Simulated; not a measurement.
**Li2MnO3 (C2/m): energies of magnetic orders**

Which of a few magnetic orders of Li2MnO3 (C2/m) is lowest at one geometry?

Computed with an electronic-structure code (DFT PBE, scalar-relativistic, plane waves, PAW, unless a step's input says otherwise).

## Step 1: The system as given

The structure is monoclinic, space group C2/m (No. 12). Conventional cell: a = 4.959 Å, b = 8.576 Å, c = 5.052 Å, α = 90.00°, β = 109.43°, γ = 90.00°. Around Li (site symmetry 2/m) lie 6 O at 2.07 to 2.08 Å. Around Li (site symmetry 2/m) lie 6 O at 2.02 to 2.16 Å. Li (site symmetry 2) is surrounded by 6 O at 2.04 to 2.18 Å. Mn (site symmetry 2) is surrounded by 6 O at 1.91 to 1.93 Å. Around O (site symmetry m) lie 2 Mn at 1.93 Å and 4 Li at 2.02 to 2.12 Å. O (site symmetry 1) has 2 Mn at 1.91 to 1.92 Å and 4 Li at 2.04 to 2.18 Å as nearest neighbours.

As a file:

```
CELL_PARAMETERS angstrom
2.47958 -4.28777 -0.00099
2.47958 4.28777 -0.00099
-1.67901 0.00000 4.76496
ATOMIC_POSITIONS crystal
Li 0.50000 0.50000 0.00000
Li 0.00000 0.00000 0.50000
Li 0.33794 0.66206 0.50000
Li 0.66206 0.33794 0.50000
Mn 0.83285 0.16715 0.00000
Mn 0.16715 0.83285 0.00000
O 0.21815 0.21815 0.22686
O 0.78185 0.78185 0.77314
O 0.93299 0.57514 0.22296
O 0.42486 0.06701 0.77704
O 0.06701 0.42486 0.77704
O 0.57514 0.93299 0.22296
```

An earlier run at PBE left this cell at 8.442 Å³/atom and 0.02 GPa (6×6×6 mesh).

## Step 2: Antiferromagnetic, in the cell as typed

The input, input.yaml:

```yaml
crystal:
  lattice:
    - [2.4795846653, -4.2877680999, -0.000991232]
    - [2.4795846653, 4.2877680999, -0.000991232]
    - [-1.6790142839, 0.0, 4.7649627776]
  atoms:
    - { symbol: Li, position: [0.5, 0.5, 0.0] }
    - { symbol: Li, position: [0.0, 0.0, 0.5] }
    - { symbol: Li, position: [0.3379432467, 0.6620567533, 0.5] }
    - { symbol: Li, position: [0.6620567533, 0.3379432467, 0.5] }
    - { symbol: Mn, position: [0.8328521271, 0.1671478729, 0.0], spin: 3.0 }
    - { symbol: Mn, position: [0.1671478729, 0.8328521271, 0.0], spin: -3.0 }
    - { symbol: O, position: [0.2181498548, 0.2181498548, 0.2268570503] }
    - { symbol: O, position: [0.7818501452, 0.7818501452, 0.7731429497] }
    - { symbol: O, position: [0.9329913355, 0.5751392082, 0.222963828] }
    - { symbol: O, position: [0.4248607918, 0.0670086645, 0.777036172] }
    - { symbol: O, position: [0.0670086645, 0.4248607918, 0.777036172] }
    - { symbol: O, position: [0.5751392082, 0.9329913355, 0.222963828] }
basis:
  ecutwfc: 420
  ecutrho_ratio: 4
kpoints:
  mp_grid: { grid: [6, 6, 6] }
hamiltonian:
  xc: pbe
scf:
  occupations: { method: gaussian, width: 0.05 }
  lower_state_search: "off"
output:
  forces: true
  stress: true
  eigenvalues: true
  populations: true
magnetization:
  spin_polarized: true
```

Started as:

```sh
dft run input.yaml --threads 4 --pin off --max-ram 10240MiB --backend cpu --events-out ev --progress --plain --runs-dir out
```

Standard output:

```text
Warning: RAYON_NUM_THREADS=4 ignored (pool sized by the plan → 4); use --threads N
Engine: dft, x86_64-unknown-linux-gnu
Pseudopotentials: kind: paw
Pseudopotential: Li, paw, valence charge 3, recommended cutoff 420 eV (normal), Li.paw
Pseudopotential: Mn, paw, valence charge 15, recommended cutoff 420 eV (normal), Mn.paw
Pseudopotential: O, paw, valence charge 6, recommended cutoff 420 eV (normal), O.paw
Functional definition: PBE
  parameter kappa = 0.804
  parameter beta = 0.06672455060314922
  exchange = pbe_x(kappa = kappa, mu = beta*pi^2/3)
  correlation = pbe_c(beta = beta)
Crystal: 12 atoms, lattice volume = 101.307 Å³
Basis set: ecut = 420 eV, 1991 PW (Γ), exchange–correlation on 72×72×72 points (8 copies of the dense FFT grid, shifted against one another)
Bands: 54, of which v1, the nominal top of the filled ones, is band 39 counted from 1 (38 counted from 0)
Symmetry: 2 space group operations
Space group: C2 (ITA 5), of the structure as read, at distance tolerance 4.7e-5 Å
Magnetic group: BNS 12.61 (UNI 68), of the structure as read, at distance tolerance 4.7e-5 Å
k-points: 68 of 216 (time reversal used)
Non-local potential: Li, projectors of the file, l = 0: 3, l = 1: 2, l = 2: 1
Non-local potential: Mn, projectors of the file, l = 0: 3, l = 1: 2, l = 2: 3, l = 3: 1
Non-local potential: O, projectors of the file, l = 0: 2, l = 1: 2, l = 2: 1
PAW form: soft (Blöchl's): semilocal exchange-correlation on the pseudo side does not see the compensation charge
PAW one-centre angular grid: Li, 110 points (default); XC on 64 Gauss nodes
PAW one-centre angular grid: Mn, 590 points (default); XC on 64 Gauss nodes
PAW one-centre angular grid: O, 110 points (default); XC on 64 Gauss nodes
Initial density: superposition of atomic densities (chi_scale 0.1, normalization cell, long waves kept (reshape's long-wave potential 0.08 eV rms))
Starting moments: Σ|m| = 6 μB on 2 of 12 sites
Starting magnetic order: antiferromagnet; an inversion exchanges its spin sublattices: spin-degenerate at every k-point
Initial wavefunctions: pseudopotential atomic-orbital guess
Functional: x = pbe(κ = 0.804, μ = 0.2195149727645171), c = pbe(β = 0.06672455060314922)
SCF iter   1: F=—  HF=-12038.766507 eV  |F-HF|=—  |Δ(HF+E_count)|=         —  Δρ=2.03e-1 (↑2.03e-1 ↓2.03e-1)  dr2=1.58e2  dr2_m=4.01e0  M=0.000 μB ∫|m|=3.274 μB  β_m=0.30  ethr=3.10e-3  ⟨swp⟩=5.9  Hψ=26251  notcnv=0  defer=129
preconditioner: auto → Kerker (q_TF=auto, 2.612 Å⁻¹)  [metal: Δε(μ)=0.009 eV  Ē_g=12.823 eV  σ=0.050 eV  W_gap=0.10  n_scr=26 (ndim 8)  ℏωp=27.1 eV  f_vac=0.000  D(μ)=11.80/eV (n_scr^D=176)]
spin=Collinear: Kerker preconditioning applied to the charge; magnetization (m = ρ↑ − ρ↓) channel mixes plain (no charge-response kernel on spin).
SCF iter   2: F=—  HF=-12033.815225 eV  |F-HF|=—  |Δ(HF+E_count)|=    4.95e0  Δρ=9.66e-2 (↑9.66e-2 ↓9.66e-2)  dr2=2.87e1  dr2_m=5.59e-1  M=0.000 μB ∫|m|=5.975 μB  β_m=0.30  ethr=3.10e-3  ⟨swp⟩=4.0  Hψ=17028  notcnv=0  defer=1086
preconditioner: auto → Resta (q_TF=auto, 2.612 Å⁻¹)  ε∞=4.7  [insulator: Δε(μ)=1.806 eV  Ē_g=14.016 eV  σ=0.050 eV  W_gap=1.00  n_scr=26 (ndim 8)  ℏωp=27.1 eV  f_vac=0.000  D(μ)=0.00/eV (n_scr^D=0)  ε∞_Penn≈4.7]
spin=Collinear: Resta preconditioning applied to the charge; magnetization (m = ρ↑ − ρ↓) channel mixes plain (no charge-response kernel on spin).
SCF iter   3: F=—  HF=-12030.077468 eV  |F-HF|=—  |Δ(HF+E_count)|=    3.74e0  Δρ=4.31e-2 (↑4.31e-2 ↓4.31e-2)  dr2=4.90e0  dr2_m=2.77e-1  M=0.000 μB ∫|m|=6.055 μB  β_m=0.30  ethr=3.10e-3  ⟨swp⟩=3.0  Hψ=15504  notcnv=0  defer=1088
Mixer restart at iter 3: flushing history
spin-set hold released at iteration 3 (the charge has settled, or the pull on large starting moments outlasts its swing): the magnetisation degrees of freedom join the quasi-Newton model from the next iteration; the mixer history was flushed
SCF iter   4: F=—  HF=-12029.873381 eV  |F-HF|=—  |Δ(HF+E_count)|=   2.04e-1  Δρ=1.82e-2 (↑1.82e-2 ↓1.82e-2)  dr2=7.72e-1  dr2_m=1.22e-1  M=0.000 μB ∫|m|=5.980 μB  β_m=0.30  ethr=3.10e-3  ⟨swp⟩=3.3  Hψ=13310  notcnv=0  defer=1088
SCF iter   5: F=—  HF=-12029.981542 eV  |F-HF|=—  |Δ(HF+E_count)|=   1.08e-1  Δρ=1.41e-2 (↑1.41e-2 ↓1.41e-2)  dr2=2.86e-1  dr2_m=7.84e-2  M=0.000 μB ∫|m|=6.020 μB  β_m=0.45  ethr=9.90e-4  ⟨swp⟩=2.0  Hψ=9520  notcnv=0  defer=1088
SCF iter   6: F=—  HF=-12030.248692 eV  |F-HF|=—  |Δ(HF+E_count)|=   2.67e-1  Δρ=2.81e-3 (↑2.81e-3 ↓2.81e-3)  dr2=1.69e-2  dr2_m=1.74e-3  M=0.000 μB ∫|m|=6.002 μB  β_m=0.62  ethr=3.67e-4  ⟨swp⟩=3.0  Hψ=13062  notcnv=0  defer=1088
SCF iter   7: F=—  HF=-12030.262756 eV  |F-HF|=—  |Δ(HF+E_count)|=   1.41e-2  Δρ=1.26e-3 (↑1.26e-3 ↓1.26e-3)  dr2=4.63e-3  dr2_m=1.90e-4  M=0.000 μB ∫|m|=5.986 μB  β_m=0.61  ethr=2.17e-5  ⟨swp⟩=2.0  Hψ=12266  notcnv=0  defer=1088
SCF iter   8: F=—  HF=-12030.263134 eV  |F-HF|=—  |Δ(HF+E_count)|=   3.78e-4  Δρ=5.19e-4 (↑5.18e-4 ↓5.19e-4)  dr2=8.48e-4  dr2_m=5.26e-5  M=0.000 μB ∫|m|=5.981 μB  β_m=0.69  ethr=5.94e-6  ⟨swp⟩=2.1  Hψ=9264  notcnv=0  defer=1088
SCF iter   9: F=—  HF=-12030.263583 eV  |F-HF|=—  |Δ(HF+E_count)|=   4.49e-4  Δρ=4.29e-4 (↑4.29e-4 ↓4.28e-4)  dr2=7.64e-4  dr2_m=1.18e-5  M=0.000 μB ∫|m|=5.978 μB  β_m=0.69  ethr=1.09e-6  ⟨swp⟩=2.0  Hψ=9456  notcnv=0  defer=1088
SCF iter  10: F=—  HF=-12030.263599 eV  |F-HF|=—  |Δ(HF+E_count)|=   1.65e-5  Δρ=1.78e-4 (↑1.77e-4 ↓1.78e-4)  dr2=1.19e-4  dr2_m=4.62e-6  M=0.000 μB ∫|m|=5.977 μB  β_m=0.76  ethr=9.79e-7  ⟨swp⟩=2.0  Hψ=9112  notcnv=0  defer=1088
SCF iter  11: F=—  HF=-12030.263599 eV  |F-HF|=—  |Δ(HF+E_count)|=   7.88e-8  Δρ=3.44e-5 (↑3.44e-5 ↓2.90e-5)  dr2=2.33e-6  dr2_m=2.07e-7  M=0.000 μB ∫|m|=5.976 μB  β_m=0.88  ethr=1.52e-7  ⟨swp⟩=2.0  Hψ=6766  notcnv=0  defer=1088
SCF iter  12: F=—  HF=-12030.263594 eV  |F-HF|=—  |Δ(HF+E_count)|=   5.08e-6  Δρ=3.34e-5 (↑3.32e-5 ↓3.34e-5)  dr2=4.60e-6  dr2_m=1.60e-8  M=0.000 μB ∫|m|=5.976 μB  β_m=0.88  ethr=2.99e-9  ⟨swp⟩=2.0  Hψ=11186  notcnv=0  defer=1088
SCF iter  13: F=—  HF=-12030.263594 eV  |F-HF|=—  |Δ(HF+E_count)|=   2.31e-7  Δρ=2.79e-5 (↑2.79e-5 ↓2.25e-5)  dr2=2.56e-6  dr2_m=1.45e-8  M=0.000 μB ∫|m|=5.976 μB  β_m=0.67  ethr=2.99e-9  ⟨swp⟩=2.0  Hψ=11288  notcnv=0  defer=1088
SCF iter  14: F=—  HF=-12030.263594 eV  |F-HF|=—  |Δ(HF+E_count)|=   2.48e-7  Δρ=1.35e-5 (↑1.35e-5 ↓1.08e-5)  dr2=6.06e-7  dr2_m=3.47e-9  M=0.000 μB ∫|m|=5.976 μB  β_m=0.83  ethr=2.99e-9  ⟨swp⟩=1.0  Hψ=6256  notcnv=0  defer=1088
SCF iter  15: F=-12030.263594 eV  HF=-12030.263594 eV  |F-HF|=3.48e-8  |Δ(HF+E_count)|=   6.37e-8  Δρ=3.27e-6 (↑3.27e-6 ↓2.77e-6)  dr2=3.65e-8  dr2_m=2.25e-10  M=0.000 μB ∫|m|=5.976 μB  ethr=1.28e-10  ⟨swp⟩=10.5  Hψ=33743  notcnv=0
SCF 1 converged in 15 iterations: F = -12030.263594 eV  dr2 = 3.65e-8
SCF converged after 15 iterations
Magnetization: 0.0000 μB (39.0000 up, 39.0000 down)
Absolute magnetization: 6.0027 μB (∫|ρ↑−ρ↓|, with the PAW one-centre terms)
Spin contamination: 2.9689 ħ² per cell (⟨S²⟩ above its minimum at these occupations)
Per-site moments (μB) at R_I (Å): [(-2.5554843341002675e-7, 0.8520170214835286), (-1.0340868031995142e-7, 0.8319896141568501), (0.0001379735574008377, 0.842358797718071), (-0.00013819242489746558, 0.842358797718071), (2.383618764707783, 0.7885470007008593), (-2.3836170473513354, 0.7885470007008593), (-9.030637224874959e-7, 0.7949017623993113), (-9.030637224153221e-7, 0.7949017623993114), (0.00035131992395952304, 0.7885470007008593), (0.0003513199239597115, 0.7885470007008594), (-0.0003536359911090891, 0.7885470007008594), (-0.0003536359911087929, 0.7885470007008593)]
Free energy (F): -12030.263594 eV
Harris-Foulkes:  -12030.263594 eV  (|F-HF|=3.48e-8)
Internal energy: -12030.263594 eV  (E = F + TS)
E sigma→0 (E₀):  -12030.263594 eV
Fermi energy:    8.595660 eV
--- Per-component energies (eV) ---
  E_band       = -971.135059
  E_kinetic    = 1745.028728
  E_local      = -7635.111708  (includes V_loc(G=0)·N_el)
  E_nonlocal   = 630.033438
  E_hartree    = 3024.280097
  E_xc         = -717.313162
  E_vxc        = -917.036111  (∫ρ·V_xc dr)
  E_paw        = -3622.326793  (= ΣΔE_a)
  E_vpaw       = -842.620375  (= ΣTr[D̂ρ^β])
  E_aug_tail   = 0.014607  (compensation charges beyond the density's cutoff)
  E_ewald      = -5454.868800
  E_smearing   = -0.000000  (= −TS)
  E_closure    = -0.000000  (closes the sum)
  Σ components = -12030.263594   (vs F -12030.263594, Δ=0.00e0)
--- Forces (eV/Å), atoms counted from 1 ---
  atom   1  Li     0.00000000     0.00000189    -0.00000000
  atom   2  Li    -0.00000000    -0.00003066     0.00000000
  atom   3  Li     0.00000000    -0.00461657    -0.00000000
  atom   4  Li    -0.00000000     0.00464498     0.00000000
  atom   5  Mn    -0.00000000    -0.01479654     0.00000000
  atom   6  Mn     0.00000000     0.01479366    -0.00000000
  atom   7  O     -0.05882418     0.00002230    -0.00547799
  atom   8  O      0.05882418     0.00002230     0.00547799
  atom   9  O      0.04133445    -0.05985665    -0.03182630
  atom  10  O     -0.04133445    -0.05985665     0.03182630
  atom  11  O     -0.04137240     0.05983519     0.03182048
  atom  12  O      0.04137240     0.05983519    -0.03182048
  max |Σ_I F_I| component: 1.57e-6 eV/Å
--- Stress (GPa, compression-positive) ---
       -0.446499      -0.000000       0.072624
       -0.000000      -0.486341       0.000000
        0.072621       0.000000      -0.156146
  P = ⅓ Tr σ = -0.3630 GPa (-3.630 kbar)
--- Band table (eV; the first three rows and the last of 136) ---
  k-point 0 ↑: bands = ["-73.3526", "-70.3016", "-42.0543", "-42.0530", "-42.0479", "-39.0950", "-39.0943", "-39.0523", "-35.8009", "-35.7718", "-35.7453", "-35.3907", "-10.7285", "-9.2950", "-9.2195", "-9.2020", "-9.1936", "-9.1875", "2.1509", "2.6578", "2.6969", "2.7320", "3.3111", "3.3242", "3.4277", "3.4366", "4.2328", "4.4113", "4.4918", "4.6894", "5.5790", "6.1367", "6.2328", "6.7449", "6.7846", "6.7955", "6.8430", "7.2897", "7.2911", "9.7198", "9.7512", "9.7621", "10.5008", "10.5268", "11.5791", "11.5873", "14.8172", "16.2240", "18.4289", "18.7712", "18.8228", "18.9647", "20.8366", "21.0464"]
[... 3 lines left out ...]
--- Löwdin populations: 12 sites ---
  site symbol       q [e]    m [muB]
     0     Li      2.2716    -0.0000
     1     Li      2.2627    -0.0000
     2     Li      2.2616     0.0002
     3     Li      2.2616    -0.0002
     4     Mn     13.6796     2.6609
     5     Mn     13.6797    -2.6608
     6      O      6.8705    -0.0000
     7      O      6.8705    -0.0000
     8      O      6.8481     0.0008
     9      O      6.8481     0.0008
    10      O      6.8481    -0.0008
    11      O      6.8481    -0.0008
  spilling = 0.005764 (of n_electrons = 78.000000)
```

It took 19 s on 4 threads of Intel Xeon 6975P-C (Granite Rapids), shared host; peak memory 0.87 GiB.

This gives: volume 8.442 Å³/atom, pressure -0.36 GPa, mesh gap 1.94 eV, moments in the atoms' spheres Mn 2.38, -2.38 μB.

In this order, neighbours among magnetic atoms: 0 of 3 parallel, 8 of 10 parallel (shell by shell, nearest first).

## Step 3: No spin polarisation

Changes to input.yaml since step 2:

```diff
@@ -10,4 +10,4 @@
     - { symbol: Li, position: [0.6620567533, 0.3379432467, 0.5] }
-    - { symbol: Mn, position: [0.8328521271, 0.1671478729, 0.0], spin: 3.0 }
-    - { symbol: Mn, position: [0.1671478729, 0.8328521271, 0.0], spin: -3.0 }
+    - { symbol: Mn, position: [0.8328521271, 0.1671478729, 0.0] }
+    - { symbol: Mn, position: [0.1671478729, 0.8328521271, 0.0] }
     - { symbol: O, position: [0.2181498548, 0.2181498548, 0.2268570503] }
@@ -27,3 +27,2 @@
   occupations: { method: gaussian, width: 0.05 }
-  lower_state_search: "off"
 output:
@@ -32,4 +31 @@
   eigenvalues: true
-  populations: true
-magnetization:
-  spin_polarized: true
```

Started as:

```sh
dft run input.yaml --threads 4 --pin off --max-ram 10240MiB --backend cpu --events-out ev --progress --plain --runs-dir out
```

Standard output:

```text
Warning: RAYON_NUM_THREADS=4 ignored (pool sized by the plan → 4); use --threads N
[... 10 set-up lines as earlier in the session ...]
Crystal: 12 atoms, lattice volume = 101.307 Å³
Basis set: ecut = 420 eV, 1991 PW (Γ), exchange–correlation on 72×72×72 points (8 copies of the dense FFT grid, shifted against one another)
Bands: 51, of which v1, the nominal top of the filled ones, is band 39 counted from 1 (38 counted from 0)
Symmetry: 4 space group operations
Space group: C2/m (ITA 12), of the structure as read, at distance tolerance 4.7e-5 Å
k-points: 68 of 216
[... 7 set-up lines as earlier in the session ...]
Initial density: superposition of atomic densities (neutral atoms: chi_scale 0, normalization atom), corrected by the library's trained network
[... 2 set-up lines as earlier in the session ...]
SCF iter   1: F=—  HF=-12027.547686 eV  |F-HF|=—  |Δ(HF+E_count)|=         —  Δρ=4.06e-3  dr2=5.53e-3  ethr=1.77e-3  ⟨swp⟩=6.2  Hψ=11644  notcnv=0  defer=88
preconditioner: auto → Resta (q_TF=auto, 2.612 Å⁻¹)  ε∞=6.6  [insulator: Δε(μ)=0.113 eV  Ē_g=11.507 eV  σ=0.050 eV  W_gap=0.89  n_scr=26 (ndim 8)  ℏωp=27.1 eV  f_vac=0.002  D(μ)=0.47/eV (n_scr^D=0)  ε∞_Penn≈6.6]
SCF iter   2: F=—  HF=-12027.548745 eV  |F-HF|=—  |Δ(HF+E_count)|=   1.06e-3  Δρ=2.04e-3  dr2=1.67e-3  ethr=7.08e-6  ⟨swp⟩=2.0  Hψ=5986  notcnv=0  defer=326
SCF iter   3: F=—  HF=-12027.549072 eV  |F-HF|=—  |Δ(HF+E_count)|=   3.26e-4  Δρ=8.30e-4  dr2=2.46e-4  ethr=2.14e-6  ⟨swp⟩=2.0  Hψ=5292  notcnv=0  defer=65
automatic band count: iteration 3 solves 47 bands in place of 51: the levels show a gap, and the empty bands left out lie too high to hold charge; the band table lists the bands solved (type scf.n_extra_bands for more)
SCF iter   4: F=—  HF=-12027.549049 eV  |F-HF|=—  |Δ(HF+E_count)|=   2.30e-5  Δρ=2.35e-4  dr2=3.23e-5  ethr=3.15e-7  ⟨swp⟩=1.0  Hψ=3128  notcnv=0  defer=65
SCF iter   5: F=—  HF=-12027.549050 eV  |F-HF|=—  |Δ(HF+E_count)|=   1.22e-6  Δρ=1.11e-4  dr2=8.47e-6  ethr=4.14e-8  ⟨swp⟩=2.0  Hψ=5447  notcnv=0  defer=65
SCF iter   6: F=—  HF=-12027.549051 eV  |F-HF|=—  |Δ(HF+E_count)|=   1.47e-6  Δρ=3.38e-5  dr2=8.28e-7  ethr=1.09e-8  ⟨swp⟩=2.2  Hψ=4499  notcnv=0  defer=65
SCF iter   7: F=—  HF=-12027.549051 eV  |F-HF|=—  |Δ(HF+E_count)|=   1.68e-7  Δρ=1.48e-5  dr2=1.18e-7  ethr=1.06e-9  ⟨swp⟩=2.0  Hψ=4558  notcnv=0  defer=65
SCF iter   8: F=-12027.549052 eV  HF=-12027.549052 eV  |F-HF|=4.62e-9  |Δ(HF+E_count)|=   1.46e-8  Δρ=5.26e-6  dr2=1.70e-8  ethr=1.28e-10  ⟨swp⟩=8.7  Hψ=10700  notcnv=0
SCF 1 converged in 8 iterations: F = -12027.549052 eV  dr2 = 1.70e-8
SCF converged after 8 iterations
Free energy (F): -12027.549052 eV
Harris-Foulkes:  -12027.549052 eV  (|F-HF|=4.62e-9)
Internal energy: -12027.548403 eV  (E = F + TS)
E sigma→0 (E₀):  -12027.548727 eV
Entropy (-TS):   -0.000649 eV (-0.054 meV/atom)
Fermi energy:    8.600438 eV
--- Per-component energies (eV) ---
  E_band       = -961.435177
  E_kinetic    = 1746.847761
  E_local      = -7641.518183  (includes V_loc(G=0)·N_el)
  E_nonlocal   = 626.462025
  E_hartree    = 3031.222196
  E_xc         = -716.745117
  E_vxc        = -916.399692  (∫ρ·V_xc dr)
  E_paw        = -3618.962832  (= ΣΔE_a)
  E_vpaw       = -839.286523  (= ΣTr[D̂ρ^β])
  E_aug_tail   = 0.014548  (compensation charges beyond the density's cutoff)
  E_ewald      = -5454.868800
  E_smearing   = -0.000649  (= −TS)
  E_closure    = -0.000000  (closes the sum)
  Σ components = -12027.549052   (vs F -12027.549052, Δ=0.00e0)
--- Forces (eV/Å), atoms counted from 1 ---
  atom   1  Li     0.00000000     0.00000000    -0.00000000
  atom   2  Li    -0.00000000     0.00000000     0.00000000
  atom   3  Li     0.00000000     0.00300793    -0.00000000
  atom   4  Li    -0.00000000    -0.00300793     0.00000000
  atom   5  Mn    -0.00000000    -0.00769990     0.00000000
  atom   6  Mn     0.00000000     0.00769990    -0.00000000
  atom   7  O     -0.40793668    -0.00000000    -0.29656790
  atom   8  O      0.40793668     0.00000000     0.29656790
  atom   9  O      0.23868517    -0.39724429    -0.35605698
  atom  10  O     -0.23868517    -0.39724429     0.35605698
  atom  11  O     -0.23868517     0.39724429     0.35605698
  atom  12  O      0.23868517     0.39724429    -0.35605698
  max |Σ_I F_I| component: 1.11e-16 eV/Å
--- Stress (GPa, compression-positive) ---
       -4.589702      -0.000000       0.139939
       -0.000000      -4.487158      -0.000000
        0.139941      -0.000000      -4.682490
  P = ⅓ Tr σ = -4.5864 GPa (-45.864 kbar)
--- Band table (eV; the first three rows and the last of 68) ---
[... 4 lines left out ...]
```

It took 3.2 s on 4 threads of Intel Xeon 6975P-C (Granite Rapids), shared host; peak memory 0.65 GiB.

This gives: volume 8.442 Å³/atom, pressure -4.59 GPa, mesh gap 0.11 eV.

## Step 4: Comparison

| order | above the lowest (meV/atom) | largest moment (μB) | pressure (GPa) | gap on the mesh (eV) | order kept |
| --- | --- | --- | --- | --- | --- |
| ferromagnetic | 2.8 | 2.44 | 0.0 | 1.53 | yes |
| antiferromagnetic, in the cell as typed | 0.0 | 2.38 | -0.4 | 1.94 | yes |
| no spin polarisation | 226.2 | 0.00 | -4.6 | 0.11 | yes |

The first row is the run of the earlier session that started with parallel moments (-1002.5191 eV/atom).

The work goes on in this order: antiferromagnetic, in the cell as typed, the lowest.

[end of part 1 of 2]
